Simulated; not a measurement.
# Si2Sn: from a guess to a relaxed structure, part 3 of 3

The task: take a trial cell of Si2Sn to zero force and stress.

DFT PBE, scalar-relativistic, plane waves, PAW. The steps go on from the part before.

### Step 5. Relaxing again on a mesh for the new cell

Contents of input.yaml:

```yaml
crystal:
  lattice:
    - [2.3922677957, -2.3966702949, 0.1179127738]
    - [2.3922677957, 2.3966702949, 0.1179127738]
    - [-1.9441738961, 0.0, 5.1645722432]
  atoms:
    - { symbol: Si, position: [0.7749826298, 0.7749826298, 0.5678491721] }
    - { symbol: Si, position: [0.2250173702, 0.2250173702, 0.4321508279] }
    - { symbol: Sn, position: [0.5, 0.5, 0.0] }
basis:
  ecutwfc: 420
kpoints:
  mp_grid: { grid: [14, 14, 10] }
hamiltonian:
  xc: pbe
scf:
  occupations: { method: gaussian, width: 0.1 }
output:
  forces: true
  stress: true
  eigenvalues: true
relax:
  adjacent_minimum: "off"
  f_tol: 0.01
  max_steps: 80
  cell: { stress_tol: 0.05 }
```

On the command line:

```
> dft run input.yaml --threads 1 --pin off --max-ram 2560MiB --backend cpu --events-out ev --progress --plain --runs-dir out
```

The program printed:

```text
Warning: RAYON_NUM_THREADS=1 ignored (pool sized by the plan → 1); use --threads N
Engine: dft, x86_64-unknown-linux-gnu
Pseudopotentials: kind: paw
Pseudopotential: Si, paw, valence charge 4, recommended cutoff 420 eV (normal), Si.paw
Pseudopotential: Sn, paw, valence charge 14, recommended cutoff 420 eV (normal), Sn.paw
Functional definition: PBE
  parameter kappa = 0.804
  parameter beta = 0.06672455060314922
  exchange = pbe_x(kappa = kappa, mu = beta*pi^2/3)
  correlation = pbe_c(beta = beta)
Crystal: 3 atoms, lattice volume = 60.321 Å³
Basis set: ecut = 420 eV, 1175 PW (Γ), exchange–correlation on 48×48×80 points (8 copies of the dense FFT grid, shifted against one another)
Bands: 15, of which v1, the nominal top of the filled ones, is band 11 counted from 1 (10 counted from 0)
Symmetry: 4 space group operations
Space group: C2/m (ITA 12), of the structure as read, at distance tolerance 3.9e-5 Å
k-points: 534 of 1960
Non-local potential: Si, projectors of the file, l = 0: 2, l = 1: 2, l = 2: 2
Non-local potential: Sn, projectors of the file, l = 0: 2, l = 1: 2, l = 2: 2, l = 3: 2
PAW form: soft (Blöchl's): semilocal exchange-correlation on the pseudo side does not see the compensation charge
PAW one-centre angular grid: Si, 110 points (default); XC on 64 Gauss nodes
PAW one-centre angular grid: Sn, 590 points (default); XC on 64 Gauss nodes
Initial density: superposition of atomic densities (neutral atoms: chi_scale 0, normalization atom), corrected by the library's trained network
Initial wavefunctions: pseudopotential atomic-orbital guess
Functional: x = pbe(κ = 0.804, μ = 0.2195149727645171), c = pbe(β = 0.06672455060314922)
SCF iter   1: F=—  HF=-7294.671336 eV  |F-HF|=—  |Δ(HF+E_count)|=         —  Δρ=1.45e-3  dr2=9.00e-4  ethr=1.77e-3  ⟨swp⟩=6.0  Hψ=48661  notcnv=0
preconditioner: auto → Kerker (q_TF=auto, 2.306 Å⁻¹)  [metal: Δε(μ)=0.006 eV  Ē_g=15.183 eV  σ=0.100 eV  W_gap=0.03  n_scr=10 (ndim 8)  ℏωp=22.4 eV  f_vac=0.000  D(μ)=1.18/eV (n_scr^D=2)]
SCF iter   2: F=—  HF=-7294.671043 eV  |F-HF|=—  |Δ(HF+E_count)|=   2.92e-4  Δρ=8.35e-4  dr2=4.19e-4  ethr=4.09e-6  ⟨swp⟩=2.0  Hψ=18072  notcnv=0
SCF iter   3: F=—  HF=-7294.671150 eV  |F-HF|=—  |Δ(HF+E_count)|=   1.07e-4  Δρ=3.06e-4  dr2=4.25e-5  ethr=1.91e-6  ⟨swp⟩=2.5  Hψ=13308  notcnv=0
SCF iter   4: F=—  HF=-7294.671125 eV  |F-HF|=—  |Δ(HF+E_count)|=   2.56e-5  Δρ=1.14e-4  dr2=6.54e-6  ethr=1.93e-7  ⟨swp⟩=2.6  Hψ=12542  notcnv=0
SCF iter   5: F=—  HF=-7294.671122 eV  |F-HF|=—  |Δ(HF+E_count)|=   2.92e-6  Δρ=2.55e-5  dr2=4.81e-7  ethr=2.97e-8  ⟨swp⟩=2.0  Hψ=13465  notcnv=0
SCF iter   6: F=-7294.671122 eV  HF=-7294.671122 eV  |F-HF|=3.67e-8  |Δ(HF+E_count)|=   2.20e-8  Δρ=8.59e-6  dr2=4.28e-8  ethr=4.55e-10  ⟨swp⟩=6.3  Hψ=37006  notcnv=0
SCF 1 converged in 6 iterations: F = -7294.671122 eV  dr2 = 4.28e-8
relax step   1: F+E_penalty+E_count = -7294.67112176 eV  Δ(F+E_penalty+E_count) = +0.000e0 eV  max|allowed force component| = 6.187e-3 eV/Å  Δτ_max = 0.0000 Å  P = -0.012 GPa  Ω = 60.321 Å³  (6 SCF iters, dr2 threshold 1.00e-7 eV, accepted)
Crystal: 3 atoms, lattice volume = 60.316 Å³
Basis set: ecut = 420 eV, 1181 PW (Γ), exchange–correlation on 48×48×80 points (8 copies of the dense FFT grid, shifted against one another)
Initial density: handed on by an earlier stage of this run
Initial wavefunctions: those handed on with the density
iter 1 solved again at ethr=4.12e-8 eV; its pass at ethr=3.10e-3 eV (dr2=9.07e-6 eV) is discarded
SCF iter   1: F=—  HF=-7294.671327 eV  |F-HF|=—  |Δ(HF+E_count)|=         —  Δρ=1.43e-4  dr2=1.42e-5  ethr=4.12e-8  ⟨swp⟩=3.2  Hψ=55421  notcnv=0
preconditioner: auto → Kerker (q_TF=auto, 2.306 Å⁻¹)  [metal: Δε(μ)=0.012 eV  Ē_g=15.190 eV  σ=0.100 eV  W_gap=0.07  n_scr=10 (ndim 8)  ℏωp=22.4 eV  f_vac=0.000  D(μ)=1.17/eV (n_scr^D=2)]
SCF iter   2: F=—  HF=-7294.671320 eV  |F-HF|=—  |Δ(HF+E_count)|=   7.35e-6  Δρ=9.04e-5  dr2=5.78e-6  ethr=4.12e-8  ⟨swp⟩=1.0  Hψ=8013  notcnv=0
SCF iter   3: F=-7294.671319 eV  HF=-7294.671319 eV  |F-HF|=1.29e-8  |Δ(HF+E_count)|=   1.43e-6  Δρ=8.74e-6  dr2=5.42e-8  ethr=6.32e-10  ⟨swp⟩=4.8  Hψ=42496  notcnv=0
SCF 2 converged in 3 iterations: F = -7294.671319 eV  dr2 = 5.42e-8
relax step   2: F+E_penalty+E_count = -7294.67131866 eV  Δ(F+E_penalty+E_count) = -1.969e-4 eV  max|allowed force component| = 2.976e-3 eV/Å  Δτ_max = 0.0015 Å  P = -0.010 GPa  Ω = 60.316 Å³  energy of the carried Pulay correction = -2.502e-6 eV  (3 SCF iters, dr2 threshold 1.39e-7 eV, accepted)
Crystal: 3 atoms, lattice volume = 60.283 Å³
Basis set: ecut = 420 eV, 1177 PW (Γ), exchange–correlation on 48×48×80 points (8 copies of the dense FFT grid, shifted against one another)
iter 1 solved again at ethr=8.54e-9 eV; its pass at ethr=3.10e-3 eV (dr2=1.88e-6 eV) is discarded
SCF iter   1: F=—  HF=-7294.671373 eV  |F-HF|=—  |Δ(HF+E_count)|=         —  Δρ=6.12e-5  dr2=2.48e-6  ethr=8.54e-9  ⟨swp⟩=3.1  Hψ=55471  notcnv=0
preconditioner: auto → Kerker (q_TF=auto, 2.306 Å⁻¹)  [metal: Δε(μ)=0.015 eV  Ē_g=15.191 eV  σ=0.100 eV  W_gap=0.09  n_scr=10 (ndim 8)  ℏωp=22.4 eV  f_vac=0.000  D(μ)=1.17/eV (n_scr^D=2)]
SCF iter   2: F=—  HF=-7294.671368 eV  |F-HF|=—  |Δ(HF+E_count)|=   5.14e-6  Δρ=3.98e-5  dr2=1.08e-6  ethr=8.54e-9  ⟨swp⟩=1.0  Hψ=8014  notcnv=0
SCF iter   3: F=—  HF=-7294.671368 eV  |F-HF|=—  |Δ(HF+E_count)|=   1.20e-7  Δρ=4.35e-6  dr2=1.55e-8  ethr=4.89e-9  ⟨swp⟩=2.3  Hψ=11029  notcnv=0
SCF iter   4: F=-7294.671368 eV  HF=-7294.671368 eV  |F-HF|=5.25e-10  |Δ(HF+E_count)|=  4.87e-10  Δρ=1.32e-6  dr2=1.63e-9  ethr=6.02e-11  ⟨swp⟩=4.9  Hψ=28770  notcnv=0
SCF 3 converged in 4 iterations: F = -7294.671368 eV  dr2 = 1.63e-9
relax step   3: F+E_penalty+E_count = -7294.67136762 eV  Δ(F+E_penalty+E_count) = -4.896e-5 eV  max|allowed force component| = 3.509e-3 eV/Å  Δτ_max = 0.0010 Å  P = +0.005 GPa  Ω = 60.283 Å³  energy of the carried Pulay correction = +3.168e-6 eV  (4 SCF iters, dr2 threshold 1.32e-8 eV, accepted)
Crystal: 3 atoms, lattice volume = 60.242 Å³
Basis set: ecut = 420 eV, 1173 PW (Γ), exchange–correlation on 48×48×80 points (8 copies of the dense FFT grid, shifted against one another)
iter 1 solved again at ethr=4.74e-8 eV; its pass at ethr=3.10e-3 eV (dr2=1.04e-5 eV) is discarded
SCF iter   1: F=—  HF=-7294.671430 eV  |F-HF|=—  |Δ(HF+E_count)|=         —  Δρ=1.26e-4  dr2=1.11e-5  ethr=4.74e-8  ⟨swp⟩=3.1  Hψ=55150  notcnv=0
preconditioner: auto → Kerker (q_TF=auto, 2.307 Å⁻¹)  [metal: Δε(μ)=0.001 eV  Ē_g=15.191 eV  σ=0.100 eV  W_gap=0.01  n_scr=10 (ndim 8)  ℏωp=22.4 eV  f_vac=0.000  D(μ)=1.18/eV (n_scr^D=2)]
SCF iter   2: F=—  HF=-7294.671425 eV  |F-HF|=—  |Δ(HF+E_count)|=   5.12e-6  Δρ=7.97e-5  dr2=4.51e-6  ethr=4.74e-8  ⟨swp⟩=1.0  Hψ=8016  notcnv=0
SCF iter   3: F=—  HF=-7294.671424 eV  |F-HF|=—  |Δ(HF+E_count)|=   8.46e-7  Δρ=9.64e-6  dr2=7.41e-8  ethr=2.05e-8  ⟨swp⟩=2.3  Hψ=10567  notcnv=0
SCF iter   4: F=-7294.671424 eV  HF=-7294.671424 eV  |F-HF|=3.76e-10  |Δ(HF+E_count)|=   1.12e-9  Δρ=2.34e-6  dr2=3.66e-9  ethr=3.99e-11  ⟨swp⟩=6.0  Hψ=37130  notcnv=0
SCF 4 converged in 4 iterations: F = -7294.671424 eV  dr2 = 3.66e-9
relax step   4: F+E_penalty+E_count = -7294.67142402 eV  Δ(F+E_penalty+E_count) = -5.640e-5 eV  max|allowed force component| = 1.511e-3 eV/Å  Δτ_max = 0.0033 Å  P = -0.022 GPa  Ω = 60.242 Å³  energy of the carried Pulay correction = +1.023e-5 eV  (4 SCF iters, dr2 threshold 8.78e-9 eV, accepted)
Crystal: 3 atoms, lattice volume = 60.199 Å³
Basis set: ecut = 420 eV, 1171 PW (Γ), exchange–correlation on 48×48×80 points (8 copies of the dense FFT grid, shifted against one another)
iter 1 solved again at ethr=6.76e-9 eV; its pass at ethr=3.10e-3 eV (dr2=1.49e-6 eV) is discarded
SCF iter   1: F=—  HF=-7294.671446 eV  |F-HF|=—  |Δ(HF+E_count)|=         —  Δρ=5.08e-5  dr2=2.02e-6  ethr=6.76e-9  ⟨swp⟩=3.1  Hψ=55098  notcnv=0
preconditioner: auto → Kerker (q_TF=auto, 2.307 Å⁻¹)  [metal: Δε(μ)=0.008 eV  Ē_g=15.193 eV  σ=0.100 eV  W_gap=0.05  n_scr=10 (ndim 8)  ℏωp=22.4 eV  f_vac=0.000  D(μ)=1.18/eV (n_scr^D=2)]
SCF iter   2: F=—  HF=-7294.671441 eV  |F-HF|=—  |Δ(HF+E_count)|=   4.82e-6  Δρ=3.13e-5  dr2=7.48e-7  ethr=6.76e-9  ⟨swp⟩=1.0  Hψ=8017  notcnv=0
SCF iter   3: F=—  HF=-7294.671441 eV  |F-HF|=—  |Δ(HF+E_count)|=   1.64e-7  Δρ=3.71e-6  dr2=9.70e-9  ethr=3.40e-9  ⟨swp⟩=2.3  Hψ=10479  notcnv=0
SCF iter   4: F=-7294.671441 eV  HF=-7294.671441 eV  |F-HF|=2.86e-10  |Δ(HF+E_count)|=  2.55e-11  Δρ=1.38e-6  dr2=1.48e-9  ethr=3.86e-11  ⟨swp⟩=4.9  Hψ=28644  notcnv=0
SCF 5 converged in 4 iterations: F = -7294.671441 eV  dr2 = 1.48e-9
relax step   5: F+E_penalty+E_count = -7294.67144054 eV  Δ(F+E_penalty+E_count) = -1.652e-5 eV  max|allowed force component| = 2.479e-3 eV/Å  Δτ_max = 0.0006 Å  P = +0.004 GPa  Ω = 60.199 Å³  energy of the carried Pulay correction = +1.865e-5 eV  (4 SCF iters, dr2 threshold 8.48e-9 eV, accepted)
Initial wavefunctions: pseudopotential atomic-orbital guess (no wavefunctions were taken with the density)
iter 1 solved again at ethr=1.64e-7 eV; its pass at ethr=3.10e-3 eV (dr2=3.61e-5 eV) is discarded
SCF iter   1: F=—  HF=-7294.671430 eV  |F-HF|=—  |Δ(HF+E_count)|=         —  Δρ=5.55e-6  dr2=4.71e-9  ethr=1.64e-7  ⟨swp⟩=3.1  Hψ=70111  notcnv=0
eigensolver tolerance schedule: the retry pair's looser diagonalisation over-reported the residual by 7658.12 of it (diagonalisation noise at 0.68 of the residual, at the tolerance the schedule requests for it); recorded, not acted on — ethr = c·dr2/N_el stays at c = 1.0e-1
preconditioner: auto → Kerker (q_TF=auto, 2.307 Å⁻¹)  [metal: Δε(μ)=0.008 eV  Ē_g=15.194 eV  σ=0.100 eV  W_gap=0.05  n_scr=10 (ndim 8)  ℏωp=22.4 eV  f_vac=0.000  D(μ)=1.18/eV (n_scr^D=2)]
SCF iter   2: F=—  HF=-7294.671425 eV  |F-HF|=—  |Δ(HF+E_count)|=   4.91e-6  Δρ=3.08e-6  dr2=1.37e-9  ethr=2.14e-11  ⟨swp⟩=3.5  Hψ=19311  notcnv=0
SCF iter   3: F=—  HF=-7294.671425 eV  |F-HF|=—  |Δ(HF+E_count)|=   4.41e-9  Δρ=9.65e-7  dr2=2.92e-10  ethr=6.25e-12  ⟨swp⟩=2.0  Hψ=13580  notcnv=0
SCF iter   4: F=—  HF=-7294.671425 eV  |F-HF|=—  |Δ(HF+E_count)|=  3.66e-10  Δρ=1.89e-7  dr2=3.02e-11  ethr=1.33e-12  ⟨swp⟩=2.8  Hψ=13801  notcnv=0
SCF iter   5: F=-7294.671425 eV  HF=-7294.671425 eV  |F-HF|=0.00e0  |Δ(HF+E_count)|=  1.82e-12  Δρ=8.63e-8  dr2=4.82e-12  ethr=1.00e-12  ⟨swp⟩=6.3  Hψ=36463  notcnv=0
SCF 6 converged in 5 iterations: F = -7294.671425 eV  dr2 = 4.82e-12
relax step   6: F+E_penalty+E_count = -7294.67142545 eV  Δ(F+E_penalty+E_count) = +1.509e-5 eV  max|allowed force component| = 2.467e-3 eV/Å  Δτ_max = 0.0000 Å  P = +0.004 GPa  Ω = 60.199 Å³  stress off target by 6.75e-3 GPa  SCF on the basis re-selected at this cell (its energy is not comparable with the rows above)  (5 SCF iters)
basis re-selected at this cell: Δ(F+E_penalty+E_count) = +1.509e-5 eV, ΔP = -0.000 GPa vs the last step (what re-selecting the basis moved, of the pressure what is left beyond the Pulay correction that the steps carried, after the strain that the cell walked since its last selection, with what the two solves' SCF thresholds leave and, on support functions, any second-order correction that the steps lacked; it is no measure of the basis error at this ecutwfc). This SCF's stress stands 6.75e-3 GPa from its target on what of the cell is left free (relax.cell.stress_tol is 5.00e-2 GPa) and its largest allowed force component is 2.47e-3 eV/Å (relax.f_tol is 1.00e-2 eV/Å): within both
SCF converged after 5 iterations
Free energy (F): -7294.671425 eV
Harris-Foulkes:  -7294.671425 eV  (|F-HF|=0.00e0)
Internal energy: -7294.665525 eV  (E = F + TS)
E sigma→0 (E₀):  -7294.668475 eV
Entropy (-TS):   -0.005900 eV (-1.967 meV/atom)
Fermi energy:    9.625685 eV
--- Per-component energies (eV) ---
  E_band       = -62.632835
  E_kinetic    = 265.558883
  E_local      = -1061.171892  (includes V_loc(G=0)·N_el)
  E_nonlocal   = 18.796006
  E_hartree    = 630.712146
  E_xc         = -493.552343
  E_vxc        = -190.154407  (∫ρ·V_xc dr)
  E_paw        = -5159.538011  (= ΣΔE_a)
  E_vpaw       = -357.085764  (= ΣTr[D̂ρ^β])
  E_aug_tail   = 0.000014  (compensation charges beyond the density's cutoff)
  E_ewald      = -1495.470328
  E_smearing   = -0.005900  (= −TS)
  E_closure    = 0.000000  (closes the sum)
  Σ components = -7294.671425   (vs F -7294.671425, Δ=0.00e0)
--- Forces (eV/Å), atoms counted from 1 ---
  atom   1  Si     0.00246681     0.00000000     0.00018621
  atom   2  Si    -0.00246681     0.00000000    -0.00018621
  atom   3  Sn     0.00000000     0.00000000     0.00000000
  max |Σ_I F_I| component: 0.00e0 eV/Å
--- Stress (GPa, compression-positive) ---
        0.006713       0.000000       0.000423
        0.000000       0.003436      -0.000000
        0.000423      -0.000000       0.001292
  P = ⅓ Tr σ = 0.0038 GPa (0.038 kbar)
--- Band table (eV; the first three rows and the last of 534) ---
  k-point 0: bands = ["-11.9616", "-11.9050", "-11.8293", "-11.8288", "-11.8058", "-2.9432", "2.4043", "3.7617", "8.7388", "8.7566", "9.9751", "12.1200", "12.8153", "12.9645", "13.3281"]
  k-point 1: bands = ["-11.9616", "-11.9047", "-11.8293", "-11.8288", "-11.8058", "-2.9044", "1.8991", "4.3773", "8.7137", "8.7304", "9.9821", "12.1721", "12.5815", "13.3279", "13.3518"]
  k-point 2: bands = ["-11.9616", "-11.9039", "-11.8292", "-11.8287", "-11.8058", "-2.7932", "1.1384", "5.4695", "8.6536", "8.6655", "9.9887", "12.2808", "12.4081", "13.4700", "13.8158"]
  k-point 533: bands = ["-11.8991", "-11.8726", "-11.8726", "-11.8274", "-11.7519", "2.9153", "3.2382", "4.0301", "4.4085", "5.2839", "7.3652", "7.9672", "9.8937", "10.6111", "12.3622"]
--- Relaxed structure (5 steps of the walk, 5 accepted, 1 SCFs on fresh bases) ---
  F+E_penalty+E_count = -7294.67142545 eV   max|allowed force component| = 2.467e-3 eV/Å   (the final SCF, on the basis selected at the relaxed cell)
  cell:  # Å, volume = 60.1994 Å³
    - [2.3914841701532294, -2.3931059804502794, 0.10723544275577472]
    - [2.3914841701532294, 2.3931059804502794, 0.10723544275577472]
    - [-1.9669127943506866, -2.0264689245758884e-18, 5.1711634780565365]
  atoms:
    - { symbol: Si, position: [0.7758642002914057, 0.7758642002914057, 0.5689676175155209] }
    - { symbol: Si, position: [0.22413579970859443, 0.22413579970859443, 0.431032382484479] }
    - { symbol: Sn, position: [0.5, 0.5, 0.0] }
```

Wall time 5.7 min (1 thread of Intel Xeon at 2.50GHz (Skylake/Cascade Lake), shared host); peak memory 0.73 GiB.

Relaxation path:

```
step  E - E(step 1) (eV/cell)  largest force component (eV/Å)  pressure (GPa)  volume (Å³)
   1                   0.0000                          0.0062           -0.01        60.32
   2                  -0.0002                          0.0030           -0.01        60.32
   3                  -0.0002                          0.0035            0.01        60.28
   4                  -0.0003                          0.0015           -0.02        60.24
   5                  -0.0003                          0.0025            0.00        60.20
   6                  -0.0003                          0.0025            0.00        60.20
```

Step 1 is the start. Step 6 repeats the geometry before it on a plane-wave basis chosen anew for that cell, so its energy need not be comparable with the rows above.

Lengths and angles in the start's conventional setting:

|  | before | after | change |
| --- | --- | --- | --- |
| a (Å) | 4.790 | 4.788 | -0.1 % |
| b (Å) | 4.793 | 4.786 | -0.1 % |
| c (Å) | 5.518 | 5.533 | +0.3 % |
| β (°) | 107.81 | 108.26 | +0.4 % |
| volume (Å³/atom) | 20.11 | 20.07 | -0.2 % |
| shortest distance (Å) | 2.489 | 2.493 | +0.2 % |
| space group (0.01 Å) | C2/m | C2/m | same |

The run keeps the 4 symmetry operations of the start, so it could not have lowered the symmetry.

### Step 6. Summary of results

This closing draws on all 3 parts. Changes of volume or cell count from the first structure of part 1.

| quantity | value |
| --- | --- |
| symmetry at the end (tolerance 0.05 Å) | space group C2/m (No. 12) |
| conventional cell | a = 4.788 Å, b = 4.786 Å, c = 5.533 Å, α = 90.00°, β = 108.26°, γ = 90.00° |
| volume | 20.07 Å³/atom |
| energy over the elements, grey Sn | +0.39 eV/atom |
| gap on the mesh | none (metal) |

In words: The space group C2/m (No. 12) is kept, and the volume per atom grows by 3.0 % from the first guess. The formation energy is positive, so the separate elements lie lower. No finished test with a distortion of lower symmetry is shown, so the end may be a saddle point.
